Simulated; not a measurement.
# CaMgF4: one candidate of a structure search, part 4 of 4

Aim: relax a trial structure of CaMgF4 and see where it ends.

DFT PBE, scalar-relativistic, plane waves, PAW. Earlier steps stand in the parts before.

## 6. Changing settings: ecutrho_ratio 12, xc pbesol, dr2_threshold 1.0e-09, ecutwfc left out

Input file input.yaml:

```yaml
crystal:
  lattice:
    - [3.7918432413, 0.0, 0.0]
    - [-1.8959216206, 3.2838325741, 0.0]
    - [0.0, 0.0, 5.7002242087]
  atoms:
    - { symbol: Ca, position: [0.0, 0.0, 0.0] }
    - { symbol: Mg, position: [0.0, 0.0, 0.5] }
    - { symbol: F, position: [0.3333333333, 0.6666666667, 0.7414036805] }
    - { symbol: F, position: [0.3333333333, 0.6666666667, 0.2585963195] }
    - { symbol: F, position: [0.6666666667, 0.3333333333, 0.7414036805] }
    - { symbol: F, position: [0.6666666667, 0.3333333333, 0.2585963195] }
basis:
  ecutrho_ratio: 12
kpoints:
  mp_grid: { grid: [12, 12, 6] }
hamiltonian:
  xc: pbesol
scf:
  occupations: { method: gaussian, width: 0.02 }
  convergence: { dr2_threshold: 1.0e-09 }
output:
  forces: true
  eigenvalues: true
  stress: true
relax:
  adjacent_minimum: "off"
  f_tol: 0.01
  max_steps: 80
  cell: { stress_tol: 0.05 }
```

The run is started by

```sh
> dft run input.yaml --threads 1 --pin off --max-ram 2560MiB --backend cpu --events-out ev --progress --plain --runs-dir out
```

The log of the run:

```text
Warning: relax.cell: scf.convergence.dr2_threshold = 1e-9 eV is looser than the 6e-10 eV advised for a relaxation that steers and ends on the stress (1e-10 eV for each atom of the cell: 6). What an SCF threshold leaves in a stress goes as its square root, and in the free energy as the threshold itself, and one threshold admits the most on a small cell: of the crystals measured, under no hybrid functional and no lock of the moments, on runs that ended without the residual-converged pass, on stresses that held no estimate of that error, the worst erred by over 100 MPa in a component at 1e-7 eV an atom and by under 5 at 1e-10. Set scf.convergence.dr2_threshold to 6e-10 eV or tighter. The threshold is an SCF's pass mark: one that does not reach it within its budget of iterations ends unconverged, or closes short of it on a stop that the run arms, and scf.convergence.dr2_threshold's page says what that costs each kind of run
Warning: RAYON_NUM_THREADS=1 ignored (pool sized by the plan → 1); use --threads N
Engine: dft, x86_64-unknown-linux-gnu
Pseudopotentials: kind: paw
Pseudopotential: Ca, paw, valence charge 10, recommended cutoff 420 eV (normal), Ca.paw
Pseudopotential: Mg, paw, valence charge 10, recommended cutoff 420 eV (normal), Mg.paw
Pseudopotential: F, paw, valence charge 7, recommended cutoff 420 eV (normal), F.paw
Functional definition: PBEsol
  exchange = pbesol_x
  correlation = pbesol_c
Crystal: 6 atoms, lattice volume = 70.978 Å³
Basis set: ecut = 420 eV, 1399 PW (Γ), exchange–correlation on 90×90×144 points (8 copies of the dense FFT grid, shifted against one another)
Bands: 30, of which v1, the nominal top of the filled ones, is band 24 counted from 1 (23 counted from 0)
Symmetry: 24 space group operations
Space group: P6/mmm (ITA 191), of the structure as read, at distance tolerance 4.1e-5 Å
k-points: 76 of 864
Non-local potential: Ca, projectors of the file, l = 0: 3, l = 1: 2, l = 2: 2
Non-local potential: Mg, projectors of the file, l = 0: 3, l = 1: 2, l = 2: 1
Non-local potential: F, projectors of the file, l = 0: 2, l = 1: 2, l = 2: 1
PAW form: soft (Blöchl's): semilocal exchange-correlation on the pseudo side does not see the compensation charge
PAW frozen core: Ca, regenerated for the run's functional, and the local potential with it (the file was generated under x = pbe(κ = 0.804, μ = 0.2195149727645171), c = pbe(β = 0.06672455060314922))
PAW frozen core: Mg, regenerated for the run's functional, and the local potential with it (the file was generated under x = pbe(κ = 0.804, μ = 0.2195149727645171), c = pbe(β = 0.06672455060314922))
PAW frozen core: F, regenerated for the run's functional, and the local potential with it (the file was generated under x = pbe(κ = 0.804, μ = 0.2195149727645171), c = pbe(β = 0.06672455060314922))
PAW one-centre angular grid: Ca, 110 points (default); XC on 64 Gauss nodes
PAW one-centre angular grid: Mg, 110 points (default); XC on 64 Gauss nodes
PAW one-centre angular grid: F, 110 points (default); XC on 64 Gauss nodes
Initial density: superposition of atomic densities (neutral atoms: chi_scale 0, normalization atom), corrected by the library's trained network
Initial wavefunctions: pseudopotential atomic-orbital guess
Functional: x = pbesol(κ = 0.804, μ = 0.12345679012345678), c = pbesol(β = 0.046)
SCF iter   1: F=—  HF=-6912.231345 eV  |F-HF|=—  |Δ(HF+E_count)|=         —  Δρ=1.55e-2  dr2=1.11e-1  ethr=1.77e-3  ⟨swp⟩=7.7  Hψ=11849  notcnv=0
preconditioner: auto → Resta (q_TF=auto, 2.556 Å⁻¹)  ε∞=4.2  [insulator: Δε(μ)=1.963 eV  Ē_g=15.176 eV  σ=0.020 eV  W_gap=1.00  n_scr=22 (ndim 8)  ℏωp=27.2 eV  f_vac=0.002  D(μ)=0.00/eV (n_scr^D=0)  ε∞_Penn≈4.2]
SCF iter   2: F=—  HF=-6912.199834 eV  |F-HF|=—  |Δ(HF+E_count)|=   3.15e-2  Δρ=2.61e-3  dr2=4.26e-3  ethr=2.31e-4  ⟨swp⟩=2.0  Hψ=4173  notcnv=0  defer=120
SCF iter   3: F=—  HF=-6912.199093 eV  |F-HF|=—  |Δ(HF+E_count)|=   7.41e-4  Δρ=1.15e-3  dr2=1.41e-3  ethr=8.86e-6  ⟨swp⟩=2.2  Hψ=3570  notcnv=0  defer=120
SCF iter   4: F=—  HF=-6912.198872 eV  |F-HF|=—  |Δ(HF+E_count)|=   2.21e-4  Δρ=4.22e-4  dr2=2.12e-4  ethr=2.95e-6  ⟨swp⟩=2.6  Hψ=3699  notcnv=0  defer=120
SCF iter   5: F=—  HF=-6912.198819 eV  |F-HF|=—  |Δ(HF+E_count)|=   5.23e-5  Δρ=6.93e-5  dr2=7.44e-6  ethr=4.41e-7  ⟨swp⟩=2.0  Hψ=3796  notcnv=0  defer=120
SCF iter   6: F=—  HF=-6912.198821 eV  |F-HF|=—  |Δ(HF+E_count)|=   1.72e-6  Δρ=1.49e-5  dr2=1.22e-7  ethr=1.55e-8  ⟨swp⟩=2.0  Hψ=3656  notcnv=0  defer=120
SCF iter   7: F=—  HF=-6912.198821 eV  |F-HF|=—  |Δ(HF+E_count)|=   4.33e-7  Δρ=3.48e-6  dr2=6.59e-9  ethr=2.54e-10  ⟨swp⟩=2.3  Hψ=3788  notcnv=0  defer=120
SCF iter   8: F=-6912.198821 eV  HF=-6912.198821 eV  |F-HF|=1.23e-10  |Δ(HF+E_count)|=   4.68e-9  Δρ=5.81e-7  dr2=1.66e-10  ethr=2.08e-12  ⟨swp⟩=8.2  Hψ=9641  notcnv=0
SCF 1 converged in 8 iterations: F = -6912.198821 eV  dr2 = 1.66e-10
relax step   1: F+E_penalty+E_count = -6912.19882061 eV  Δ(F+E_penalty+E_count) = +0.000e0 eV  max|allowed force component| = 3.134e-2 eV/Å  Δτ_max = 0.0000 Å  P = -3.844 GPa  Ω = 70.978 Å³  (8 SCF iters, accepted)
Crystal: 6 atoms, lattice volume = 68.032 Å³
Basis set: ecut = 420 eV, 1303 PW (Γ), exchange–correlation on 90×90×144 points (8 copies of the dense FFT grid, shifted against one another)
Initial density: handed on by an earlier stage of this run
Initial wavefunctions: those handed on with the density
iter 1 solved again at ethr=4.02e-5 eV; its pass at ethr=3.10e-3 eV (dr2=1.93e-2 eV) is discarded
SCF iter   1: F=—  HF=-6912.253885 eV  |F-HF|=—  |Δ(HF+E_count)|=         —  Δρ=4.42e-3  dr2=1.93e-2  ethr=4.02e-5  ⟨swp⟩=1.9  Hψ=10611  notcnv=0
preconditioner: auto → Resta (q_TF=auto, 2.574 Å⁻¹)  ε∞=4.2  [insulator: Δε(μ)=2.215 eV  Ē_g=15.411 eV  σ=0.020 eV  W_gap=1.00  n_scr=22 (ndim 8)  ℏωp=27.8 eV  f_vac=0.000  D(μ)=0.00/eV (n_scr^D=0)  ε∞_Penn≈4.2]
SCF iter   2: F=—  HF=-6912.248298 eV  |F-HF|=—  |Δ(HF+E_count)|=   5.59e-3  Δρ=2.67e-3  dr2=4.54e-3  ethr=4.01e-5  ⟨swp⟩=3.0  Hψ=3648  notcnv=0
SCF iter   3: F=—  HF=-6912.246721 eV  |F-HF|=—  |Δ(HF+E_count)|=   1.58e-3  Δρ=1.02e-3  dr2=1.06e-3  ethr=9.46e-6  ⟨swp⟩=2.4  Hψ=3844  notcnv=0
SCF iter   4: F=—  HF=-6912.246396 eV  |F-HF|=—  |Δ(HF+E_count)|=   3.24e-4  Δρ=2.74e-4  dr2=3.34e-5  ethr=2.21e-6  ⟨swp⟩=2.0  Hψ=3649  notcnv=0
SCF iter   5: F=—  HF=-6912.246405 eV  |F-HF|=—  |Δ(HF+E_count)|=   8.34e-6  Δρ=5.76e-5  dr2=1.24e-6  ethr=6.95e-8  ⟨swp⟩=2.8  Hψ=4228  notcnv=0
SCF iter   6: F=—  HF=-6912.246407 eV  |F-HF|=—  |Δ(HF+E_count)|=   1.78e-6  Δρ=8.89e-6  dr2=6.01e-8  ethr=2.58e-9  ⟨swp⟩=2.0  Hψ=3648  notcnv=0
SCF iter   7: F=—  HF=-6912.246407 eV  |F-HF|=—  |Δ(HF+E_count)|=   2.40e-8  Δρ=2.94e-6  dr2=6.57e-9  ethr=1.25e-10  ⟨swp⟩=2.0  Hψ=3712  notcnv=0
SCF iter   8: F=-6912.246407 eV  HF=-6912.246407 eV  |F-HF|=3.73e-11  |Δ(HF+E_count)|=   2.35e-9  Δρ=4.97e-7  dr2=1.37e-10  ethr=2.08e-12  ⟨swp⟩=4.9  Hψ=8040  notcnv=0
the search or the solves at the SCF's close seem to have found levels that the self-consistency loop had missed (the run counts 2). By its estimate they hold under 1e-12 electrons; where the run keeps them, the occupations were computed again with them
SCF 2 converged in 8 iterations: F = -6912.246407 eV  dr2 = 1.37e-10
relax step   2: F+E_penalty+E_count = -6912.24640664 eV  Δ(F+E_penalty+E_count) = -4.759e-2 eV  max|allowed force component| = 9.566e-2 eV/Å  Δτ_max = 0.0158 Å  P = -0.004 GPa  Ω = 68.032 Å³  energy of the carried Pulay correction = +1.316e-2 eV  (8 SCF iters, accepted)
Crystal: 6 atoms, lattice volume = 67.599 Å³
iter 1 solved again at ethr=1.10e-5 eV; its pass at ethr=3.10e-3 eV (dr2=5.28e-3 eV) is discarded
SCF iter   1: F=—  HF=-6912.249281 eV  |F-HF|=—  |Δ(HF+E_count)|=         —  Δρ=4.16e-3  dr2=5.44e-3  ethr=1.10e-5  ⟨swp⟩=2.0  Hψ=10244  notcnv=0
preconditioner: auto → Resta (q_TF=auto, 2.577 Å⁻¹)  ε∞=4.2  [insulator: Δε(μ)=2.370 eV  Ē_g=15.485 eV  σ=0.020 eV  W_gap=1.00  n_scr=22 (ndim 8)  ℏωp=27.8 eV  f_vac=0.000  D(μ)=0.00/eV (n_scr^D=0)  ε∞_Penn≈4.2]
SCF iter   2: F=—  HF=-6912.247823 eV  |F-HF|=—  |Δ(HF+E_count)|=   1.46e-3  Δρ=2.13e-3  dr2=1.21e-3  ethr=1.10e-5  ⟨swp⟩=2.1  Hψ=3128  notcnv=0
SCF iter   3: F=—  HF=-6912.247458 eV  |F-HF|=—  |Δ(HF+E_count)|=   3.64e-4  Δρ=5.31e-4  dr2=1.08e-4  ethr=2.52e-6  ⟨swp⟩=2.0  Hψ=3273  notcnv=0
SCF iter   4: F=—  HF=-6912.247431 eV  |F-HF|=—  |Δ(HF+E_count)|=   2.69e-5  Δρ=1.27e-4  dr2=6.31e-6  ethr=2.24e-7  ⟨swp⟩=2.0  Hψ=3347  notcnv=0
SCF iter   5: F=—  HF=-6912.247427 eV  |F-HF|=—  |Δ(HF+E_count)|=   4.30e-6  Δρ=1.84e-5  dr2=3.79e-7  ethr=1.31e-8  ⟨swp⟩=2.2  Hψ=3921  notcnv=0
SCF iter   6: F=—  HF=-6912.247427 eV  |F-HF|=—  |Δ(HF+E_count)|=   5.78e-8  Δρ=3.50e-6  dr2=6.27e-9  ethr=7.89e-10  ⟨swp⟩=2.1  Hψ=3663  notcnv=0
SCF iter   7: F=-6912.247427 eV  HF=-6912.247427 eV  |F-HF|=1.67e-10  |Δ(HF+E_count)|=   2.65e-9  Δρ=9.29e-7  dr2=4.15e-10  ethr=2.08e-12  ⟨swp⟩=4.4  Hψ=8096  notcnv=0
SCF 3 converged in 7 iterations: F = -6912.247427 eV  dr2 = 4.15e-10
relax step   3: F+E_penalty+E_count = -6912.24742713 eV  Δ(F+E_penalty+E_count) = -1.020e-3 eV  max|allowed force component| = 1.049e-1 eV/Å  Δτ_max = 0.0292 Å  P = +0.350 GPa  Ω = 67.599 Å³  energy of the carried Pulay correction = +1.515e-2 eV  (7 SCF iters, rejected (line search))
[... 11 lines left out ...]
relax step   4: F+E_penalty+E_count = -6912.24942149 eV  Δ(F+E_penalty+E_count) = -3.015e-3 eV  max|allowed force component| = 4.571e-4 eV/Å  Δτ_max = 0.0142 Å  P = -0.012 GPa  Ω = 67.968 Å³  energy of the carried Pulay correction = +1.346e-2 eV  (7 SCF iters, accepted)
[... 9 lines left out ...]
relax step   5: F+E_penalty+E_count = -6912.24956889 eV  Δ(F+E_penalty+E_count) = -1.474e-4 eV  max|allowed force component| = 5.970e-4 eV/Å  Δτ_max = 0.0003 Å  P = -0.012 GPa  Ω = 67.932 Å³  energy of the carried Pulay correction = +1.362e-2 eV  (5 SCF iters, rejected (line search))
[... 9 lines left out ...]
relax step   6: F+E_penalty+E_count = -6912.24954542 eV  Δ(F+E_penalty+E_count) = -1.239e-4 eV  max|allowed force component| = 6.241e-6 eV/Å  Δτ_max = 0.0001 Å  P = -0.000 GPa  Ω = 67.945 Å³  energy of the carried Pulay correction = +1.356e-2 eV  (5 SCF iters, accepted)
[... 9 lines left out ...]
relax step   7: F+E_penalty+E_count = -6912.23929177 eV  Δ(F+E_penalty+E_count) = +1.025e-2 eV  max|allowed force component| = 4.615e-4 eV/Å  Δτ_max = 0.0000 Å  P = -0.340 GPa  Ω = 67.945 Å³  stress off target by 3.52e-1 GPa  SCF on the basis re-selected at this cell (its energy is not comparable with the rows above)  (5 SCF iters)
[... 11 lines left out ...]
relax step   8: F+E_penalty+E_count = -6912.24076911 eV  Δ(F+E_penalty+E_count) = -1.477e-3 eV  max|allowed force component| = 1.875e-4 eV/Å  Δτ_max = 0.0002 Å  P = +0.016 GPa  Ω = 67.678 Å³  energy of the carried Pulay correction = +1.205e-3 eV  (6 SCF iters, accepted)
iter 1 solved again at ethr=6.37e-7 eV; its pass at ethr=3.10e-3 eV (dr2=3.06e-4 eV) is discarded
SCF iter   1: F=—  HF=-6912.239638 eV  |F-HF|=—  |Δ(HF+E_count)|=         —  Δρ=4.42e-5  dr2=1.95e-7  ethr=6.37e-7  ⟨swp⟩=2.8  Hψ=16926  notcnv=0
eigensolver tolerance schedule: the retry pair's looser diagonalisation over-reported the residual by 1566.71 of it (diagonalisation noise at 0.47 of the residual, at the tolerance the schedule requests for it); recorded, not acted on — ethr = c·dr2/N_el stays at c = 1.0e-1
preconditioner: auto → Resta (q_TF=auto, 2.576 Å⁻¹)  ε∞=4.2  [insulator: Δε(μ)=2.361 eV  Ē_g=15.538 eV  σ=0.020 eV  W_gap=1.00  n_scr=22 (ndim 8)  ℏωp=27.8 eV  f_vac=0.000  D(μ)=0.00/eV (n_scr^D=0)  ε∞_Penn≈4.2]
SCF iter   2: F=—  HF=-6912.239641 eV  |F-HF|=—  |Δ(HF+E_count)|=   3.10e-6  Δρ=1.90e-5  dr2=5.34e-8  ethr=4.06e-10  ⟨swp⟩=2.5  Hψ=4284  notcnv=0
SCF iter   3: F=—  HF=-6912.239641 eV  |F-HF|=—  |Δ(HF+E_count)|=   2.92e-8  Δρ=8.71e-6  dr2=7.04e-9  ethr=1.11e-10  ⟨swp⟩=2.6  Hψ=2966  notcnv=0
SCF iter   4: F=-6912.239641 eV  HF=-6912.239641 eV  |F-HF|=1.82e-11  |Δ(HF+E_count)|=   8.43e-9  Δρ=2.35e-7  dr2=2.74e-11  ethr=2.08e-12  ⟨swp⟩=3.0  Hψ=8408  notcnv=0
SCF 9 converged in 4 iterations: F = -6912.239641 eV  dr2 = 2.74e-11
relax step   9: F+E_penalty+E_count = -6912.23964080 eV  Δ(F+E_penalty+E_count) = +1.128e-3 eV  max|allowed force component| = 2.403e-4 eV/Å  Δτ_max = 0.0000 Å  P = -0.005 GPa  Ω = 67.678 Å³  stress off target by 1.53e-2 GPa  SCF on the basis re-selected at this cell (its energy is not comparable with the rows above)  (4 SCF iters)
basis re-selected at this cell: Δ(F+E_penalty+E_count) = +1.128e-3 eV, ΔP = -0.021 GPa vs the last step (what re-selecting the basis moved, of the pressure what is left beyond the Pulay correction that the steps carried, after the strain that the cell walked since its last selection, with what the two solves' SCF thresholds leave and, on support functions, any second-order correction that the steps lacked; it is no measure of the basis error at this ecutwfc). This SCF's stress stands 1.53e-2 GPa from its target on what of the cell is left free (relax.cell.stress_tol is 5.00e-2 GPa) and its largest allowed force component is 2.40e-4 eV/Å (relax.f_tol is 1.00e-2 eV/Å): within both
SCF converged after 4 iterations
Free energy (F): -6912.239641 eV
Harris-Foulkes:  -6912.239641 eV  (|F-HF|=1.82e-11)
Internal energy: -6912.239641 eV  (E = F + TS)
E sigma→0 (E₀):  -6912.239641 eV
Fermi energy:    7.635961 eV
--- Per-component energies (eV) ---
  E_band       = -529.762329
  E_kinetic    = 1181.127935
  E_local      = -3960.581409  (includes V_loc(G=0)·N_el)
  E_nonlocal   = 455.203557
  E_hartree    = 1383.696370
  E_xc         = -480.999338
  E_vxc        = -615.901660  (∫ρ·V_xc dr)
  E_paw        = -1893.358249  (= ΣΔE_a)
  E_vpaw       = -357.003547  (= ΣTr[D̂ρ^β])
  E_aug_tail   = -0.000042  (compensation charges beyond the density's cutoff)
  E_ewald      = -3597.675893
  E_core_change = 0.347427  (= ΣΔE_core)
  E_smearing   = -0.000000  (= −TS)
  E_closure    = 0.000000  (closes the sum)
  Σ components = -6912.239641   (vs F -6912.239641, Δ=0.00e0)
--- Forces (eV/Å), atoms counted from 1 ---
  atom   1  Ca     0.00000000    -0.00000000     0.00000000
  atom   2  Mg    -0.00000000     0.00000000     0.00000000
  atom   3  F      0.00000000    -0.00000000     0.00024027
  atom   4  F      0.00000000    -0.00000000    -0.00024027
  atom   5  F     -0.00000000     0.00000000     0.00024027
  atom   6  F     -0.00000000     0.00000000    -0.00024027
  max |Σ_I F_I| component: 9.25e-18 eV/Å
--- Stress (GPa, compression-positive) ---
        0.000156      -0.000000       0.000000
       -0.000000       0.000156       0.000000
        0.000000       0.000000      -0.015253
  P = ⅓ Tr σ = -0.0050 GPa (-0.050 kbar)
--- Band table (eV; the first three rows and the last of 76) ---
  k-point 0: bands = ["-69.0315", "-36.0593", "-35.9190", "-35.9190", "-32.6783", "-15.7950", "-15.7855", "-13.5730", "-13.5730", "-13.5718", "-13.5043", "-13.3038", "1.0387", "2.1305", "2.1305", "2.6716", "2.6716", "3.9175", "4.1331", "5.0113", "5.0113", "5.0754", "5.0754", "5.3773", "8.8166", "11.5167", "12.7783", "12.7783", "13.4173", "13.4173"]
  k-point 1: bands = ["-69.0315", "-36.0594", "-35.9190", "-35.9190", "-32.6780", "-15.8877", "-15.6863", "-13.5818", "-13.5730", "-13.5730", "-13.4920", "-13.3169", "1.1828", "2.1636", "2.1636", "2.6321", "2.6321", "3.6559", "4.2087", "4.9302", "4.9302", "5.1576", "5.1576", "5.2899", "9.0482", "11.5023", "12.7991", "12.7991", "13.4165", "13.4165"]
  k-point 2: bands = ["-69.0315", "-36.0598", "-35.9190", "-35.9190", "-32.6773", "-15.9556", "-15.6050", "-13.6021", "-13.5730", "-13.5730", "-13.4589", "-13.3513", "1.5896", "2.2569", "2.2569", "2.5276", "2.5276", "3.0383", "4.4175", "4.8543", "4.8543", "5.0571", "5.2373", "5.2373", "9.6417", "11.1846", "12.8410", "12.8410", "13.0398", "13.4150"]
  k-point 75: bands = ["-69.0314", "-36.0592", "-35.9214", "-35.9214", "-32.6533", "-14.8825", "-14.8825", "-14.6353", "-14.6353", "-13.9727", "-13.3258", "-13.3258", "1.1087", "1.2077", "3.2592", "3.2592", "3.6932", "3.6932", "3.7127", "3.7127", "3.9653", "3.9653", "6.3903", "6.4120", "11.1784", "11.7066", "13.3638", "13.3638", "13.3641", "13.3641"]
--- Relaxed structure (7 steps of the walk, 5 accepted, 2 SCFs on fresh bases) ---
  F+E_penalty+E_count = -6912.23964080 eV   max|allowed force component| = 2.403e-4 eV/Å   (the final SCF, on the basis selected at the relaxed cell)
  cell:  # Å, volume = 67.6780 Å³
    - [3.736055150610226, -2.844282252043282e-11, 0.0]
    - [-1.8680275752804807, 3.235518670382374, 0.0]
    - [0.0, 0.0, 5.59874390085836]
  atoms:
    - { symbol: Ca, position: [-5.823984817997436e-35, 1.649498823749737e-35, 0.0] }
    - { symbol: Mg, position: [5.60670157192197e-35, -2.2604243140482903e-35, 0.49999999999999994] }
    - { symbol: F, position: [0.33333333333333326, 0.6666666666666666, 0.7416753131381673] }
    - { symbol: F, position: [0.33333333333333326, 0.6666666666666666, 0.2583246868618327] }
    - { symbol: F, position: [0.6666666666666666, 0.3333333333333333, 0.7416753131381673] }
    - { symbol: F, position: [0.6666666666666666, 0.3333333333333333, 0.2583246868618327] }
```

Wall time 50 s (1 thread of Intel Xeon 6975P-C (Granite Rapids), shared host); peak memory 0.61 GiB.

```
    run     ending   energy change  pressure (GPa)  gap (eV)  force (eV/Å)  cycles  time
 step 5  converged               -             0.0      2.24          0.00       -  18 s
variant  converged  not comparable             0.0      2.36          0.00       -  50 s
```

Total energies don't compare across a change of functional; the gap on the mesh goes from 2.24 to 2.36 eV and the final volume goes from 71.02 to 67.68 Å³. The numerical grids changed too.

## 7. Results

The summary covers parts 1 to 4. Changes of volume or cell count from the first structure of part 1.

| quantity | value |
| --- | --- |
| symmetry at the end (tolerance 0.02 Å) | space group P6/mmm (No. 191) |
| conventional cell | a = 3.792 Å, b = 3.792 Å, c = 5.703 Å, α = 90.00°, β = 90.00°, γ = 120.00° |
| volume | 11.84 Å³/atom |
| energy over the elements (uncorrected; H, N, O, F and Cl as molecules) | -2.59 eV/atom |
| gap on the mesh | 2.24 eV |

In words: The space group P6/mmm (No. 191) is kept, and the volume per atom shrinks by 3.8 % from the first guess. A negative formation energy is needed for stability but isn't enough; other structures and compounds were not set against it here. No finished test with a distortion of lower symmetry is shown, so the end may be a saddle point. Other magnetic orders were not searched.
